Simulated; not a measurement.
# Ge₂HO (doublet): from a generated start to a stationary point

Where does this start of Ge₂HO (doublet) end when it is relaxed?

Computed with an electronic-structure code, Gaussian basis. Level: UKS PBE0/def2-TZVP.

## Step 1: The starting structure

4 atoms, charge 0, spin multiplicity 2.

Atoms are counted from 1 here; the program's logs count them from 0.

Bond lengths: Ge1–O2 1.681 Å, O2–Ge3 1.831 Å, Ge3–H4 1.668 Å. Angles: Ge1–O2–Ge3 179.5°, O2–Ge3–H4 92.4°.

The start was built by rule and, where that kept it together, relaxed with GFN2-xTB. Sticks and bond lists go by distance. No spin-orbit coupling is included. 

## Step 2: Relaxation

File in.yaml:

```yaml
crystal:
  periodic: [false, false, false]
  atoms:
    - {symbol: Ge, position_ang: [-2.234902, -0.054990, -0.005772]}
    - {symbol: O, position_ang: [-0.574921, -0.321331, -0.003011]}
    - {symbol: Ge, position_ang: [1.230632, -0.627374, 0.003633]}
    - {symbol: H, position_ang: [1.579192, 1.003695, 0.005150]}
basis:
  gaussian: {orbitals: def2-TZVP}
magnetization: {spin_polarized: true, initial_magnetization: 1}
hamiltonian: {xc: pbe0}
relax: {f_tol: 0.004, max_steps: 80}
```

The run is started by

```
$ dft run in.yaml --threads 1 --pin off --events-out ev --progress --plain --max-ram 2176MiB
```

The log of the run:

```text
Functional definition: PBE0
  name "PBE0"
  cite "Adamo & Barone, J. Chem. Phys. 110, 6158 (1999) doi:10.1063/1.478522"
  cite "Perdew, Burke & Ernzerhof, Phys. Rev. Lett. 77, 3865 (1996) doi:10.1103/PhysRevLett.77.3865"
  parent pbe
  parameter a = 0.25
  parameter kappa = 0.804
  parameter beta = 0.06672455060314922
  exchange = (1 - a)*pbe_x(kappa = kappa, mu = beta*pi^2/3) + a*exact_x
  correlation = pbe_c(beta = beta)
997 factors; their error is unknown
mean field evaluation 1: about -115074.4976 eV, gradient 4.5e1 eV
mean field evaluation 2: about -114984.2480 eV, gradient 1.3e2 eV
mean field evaluation 4: about -115082.5996 eV, gradient 6.1e0 eV
mean field evaluation 8: about -115082.7573 eV, gradient 1.9e-1 eV
mean field evaluation 16: about -115083.3106 eV, gradient 2.3e-3 eV
mean field evaluation 32: about -115083.2394 eV, gradient 5.9e-1 eV
mean field -115083.31062528 eV, -4229.2336592092 hartree, gradient 9.2e-6 eV, S^2 0.758031; 2 other end points of the search recorded, 0 dependent functions left out
the calculation of the forces begins
reference -115083.31064841 eV, -4229.2336600594 hartree; 37, 36 occupied and 96, 97 virtual orbitals, 997 factors
relax step   1: F+E_penalty+E_count = -115083.31062528 eV  Δ(F+E_penalty+E_count) = +0.000e0 eV  max|allowed force component| = 1.765e0 eV/Å  Δτ_max = 0.0000 Å  (87 SCF iters, accepted)
these checks for a lower state are left out or cut short: starts, cluster_reference, orbital_swaps, neighbouring_geometries, increment
997 factors; their error is unknown
mean field -115083.36119120 eV, -4229.2355174728 hartree, gradient 1.6e-5 eV, S^2 0.757613; 0 other end points of the search recorded, 0 dependent functions left out
the calculation of the forces begins
reference -115083.36121441 eV, -4229.2355183256 hartree; 37, 36 occupied and 96, 97 virtual orbitals, 997 factors
relax step   2: F+E_penalty+E_count = -115083.36119120 eV  Δ(F+E_penalty+E_count) = -5.057e-2 eV  max|allowed force component| = 1.141e0 eV/Å  Δτ_max = 0.0363 Å  (61 SCF iters, accepted)
these checks for a lower state are left out or cut short: starts, cluster_reference, orbital_swaps, neighbouring_geometries, increment
997 factors; their error is unknown
mean field -115083.37847052 eV, -4229.2361524761 hartree, gradient 6.4e-6 eV, S^2 0.757099; 0 other end points of the search recorded, 0 dependent functions left out
the calculation of the forces begins
reference -115083.37849383 eV, -4229.2361533326 hartree; 37, 36 occupied and 96, 97 virtual orbitals, 997 factors
relax step   3: F+E_penalty+E_count = -115083.37847052 eV  Δ(F+E_penalty+E_count) = -1.728e-2 eV  max|allowed force component| = 2.275e-1 eV/Å  Δτ_max = 0.0253 Å  (63 SCF iters, accepted)
these checks for a lower state are left out or cut short: starts, cluster_reference, orbital_swaps, neighbouring_geometries, increment
997 factors; their error is unknown
mean field -115083.38096679 eV, -4229.2362442124 hartree, gradient 4.3e-6 eV, S^2 0.756869; 0 other end points of the search recorded, 0 dependent functions left out
the calculation of the forces begins
reference -115083.38099013 eV, -4229.2362450699 hartree; 37, 36 occupied and 96, 97 virtual orbitals, 997 factors
relax step   4: F+E_penalty+E_count = -115083.38096679 eV  Δ(F+E_penalty+E_count) = -2.496e-3 eV  max|allowed force component| = 6.096e-2 eV/Å  Δτ_max = 0.0191 Å  (67 SCF iters, accepted)
these checks for a lower state are left out or cut short: starts, cluster_reference, orbital_swaps, neighbouring_geometries, increment
997 factors; their error is unknown
mean field evaluation 64: about -115082.8273 eV, gradient 2.1e-2 eV
mean field -115083.38204465 eV, -4229.2362838227 hartree, gradient 1.0e-5 eV, S^2 0.756845; 0 other end points of the search recorded, 0 dependent functions left out
the calculation of the forces begins
reference -115083.38206798 eV, -4229.2362846803 hartree; 37, 36 occupied and 96, 97 virtual orbitals, 997 factors
relax step   5: F+E_penalty+E_count = -115083.38204465 eV  Δ(F+E_penalty+E_count) = -1.078e-3 eV  max|allowed force component| = 1.424e-2 eV/Å  Δτ_max = 0.0278 Å  (62 SCF iters, accepted)
these checks for a lower state are left out or cut short: starts, cluster_reference, orbital_swaps, neighbouring_geometries, increment
997 factors; their error is unknown
mean field -115083.38217303 eV, -4229.2362885407 hartree, gradient 1.5e-5 eV, S^2 0.756845; 0 other end points of the search recorded, 0 dependent functions left out
the calculation of the forces begins
reference -115083.38219637 eV, -4229.2362893984 hartree; 37, 36 occupied and 96, 97 virtual orbitals, 997 factors
relax step   6: F+E_penalty+E_count = -115083.38217303 eV  Δ(F+E_penalty+E_count) = -1.284e-4 eV  max|allowed force component| = 1.646e-3 eV/Å  Δτ_max = 0.0123 Å  (58 SCF iters, accepted)
997 factors; their error is unknown
mean field evaluation 96: about -115083.3822 eV, gradient 6.1e-3 eV
mean field -115083.38217303 eV, -4229.2362885407 hartree, gradient 1.5e-5 eV, S^2 0.756845; 5 other end points of the search recorded, 0 dependent functions left out
the calculation of the forces begins
reference -115083.38219637 eV, -4229.2362893984 hartree; 37, 36 occupied and 96, 97 virtual orbitals, 997 factors
Total energy: -115083.38219637 eV, -4229.2362893984 hartree
Atom 0 at    -2.285034    -0.102223    -0.006630 Å, force    -0.000472    -0.000998     0.000135 eV/Å
Atom 1 at    -0.551054    -0.262969    -0.001551 Å, force    -0.000033     0.000690    -0.000268 eV/Å
Atom 2 at     1.216040    -0.596407     0.002996 Å, force    -0.000765     0.001646     0.000118 eV/Å
Atom 3 at     1.620049     0.961599     0.005185 Å, force     0.001270    -0.001338     0.000015 eV/Å
Dipole moment:    -0.166719    -0.019276    -0.000571 e Å
```

Run time: 90 s. Hardware: 1 thread of Arm Neoverse V2, shared host; peak memory 0.44 GiB.

Energy and force along the way:

| step | energy from step 1 (eV) | largest force component (eV/Å) |
| --- | --- | --- |
| 1 | 0.0000 | 1.7652 |
| 2 | -0.0506 | 1.1409 |
| 3 | -0.0678 | 0.2275 |
| 4 | -0.0703 | 0.0610 |
| 5 | -0.0714 | 0.0142 |
| 6 | -0.0715 | 0.0016 |

Bonds that changed most:

| bond | before (Å) | after (Å) | change (Å) |
| --- | --- | --- | --- |
| Ge1–O2 | 1.681 | 1.741 | +0.060 |
| Ge3–H4 | 1.668 | 1.610 | -0.058 |
| O2–Ge3 | 1.831 | 1.798 | -0.033 |

Mulliken charges at the end point, from the report:

| atom | value (e) |
| --- | --- |
| Ge1 | 0.27 |
| O2 | -0.45 |
| Ge3 | 0.24 |
| H4 | -0.06 |

At the end: Bond lengths: Ge1–O2 1.741 Å, O2–Ge3 1.798 Å, Ge3–H4 1.610 Å. Angles: Ge1–O2–Ge3 174.6°, O2–Ge3–H4 93.9°.

## Step 3: What came out

```
                  quantity            value
                     steps                6
             energy gained         0.072 eV
shift from the start (rms)          0.058 Å
              total energy  -115083.3822 eV
             dipole moment           0.81 D
                      ⟨S²⟩            0.757
```

The bonds of the start are those of the end. Ge1–O2 went from 1.681 to 1.741 Å. No vibrations were run, so this is a stationary point, not a proven minimum, and this spin need not be the ground state's.
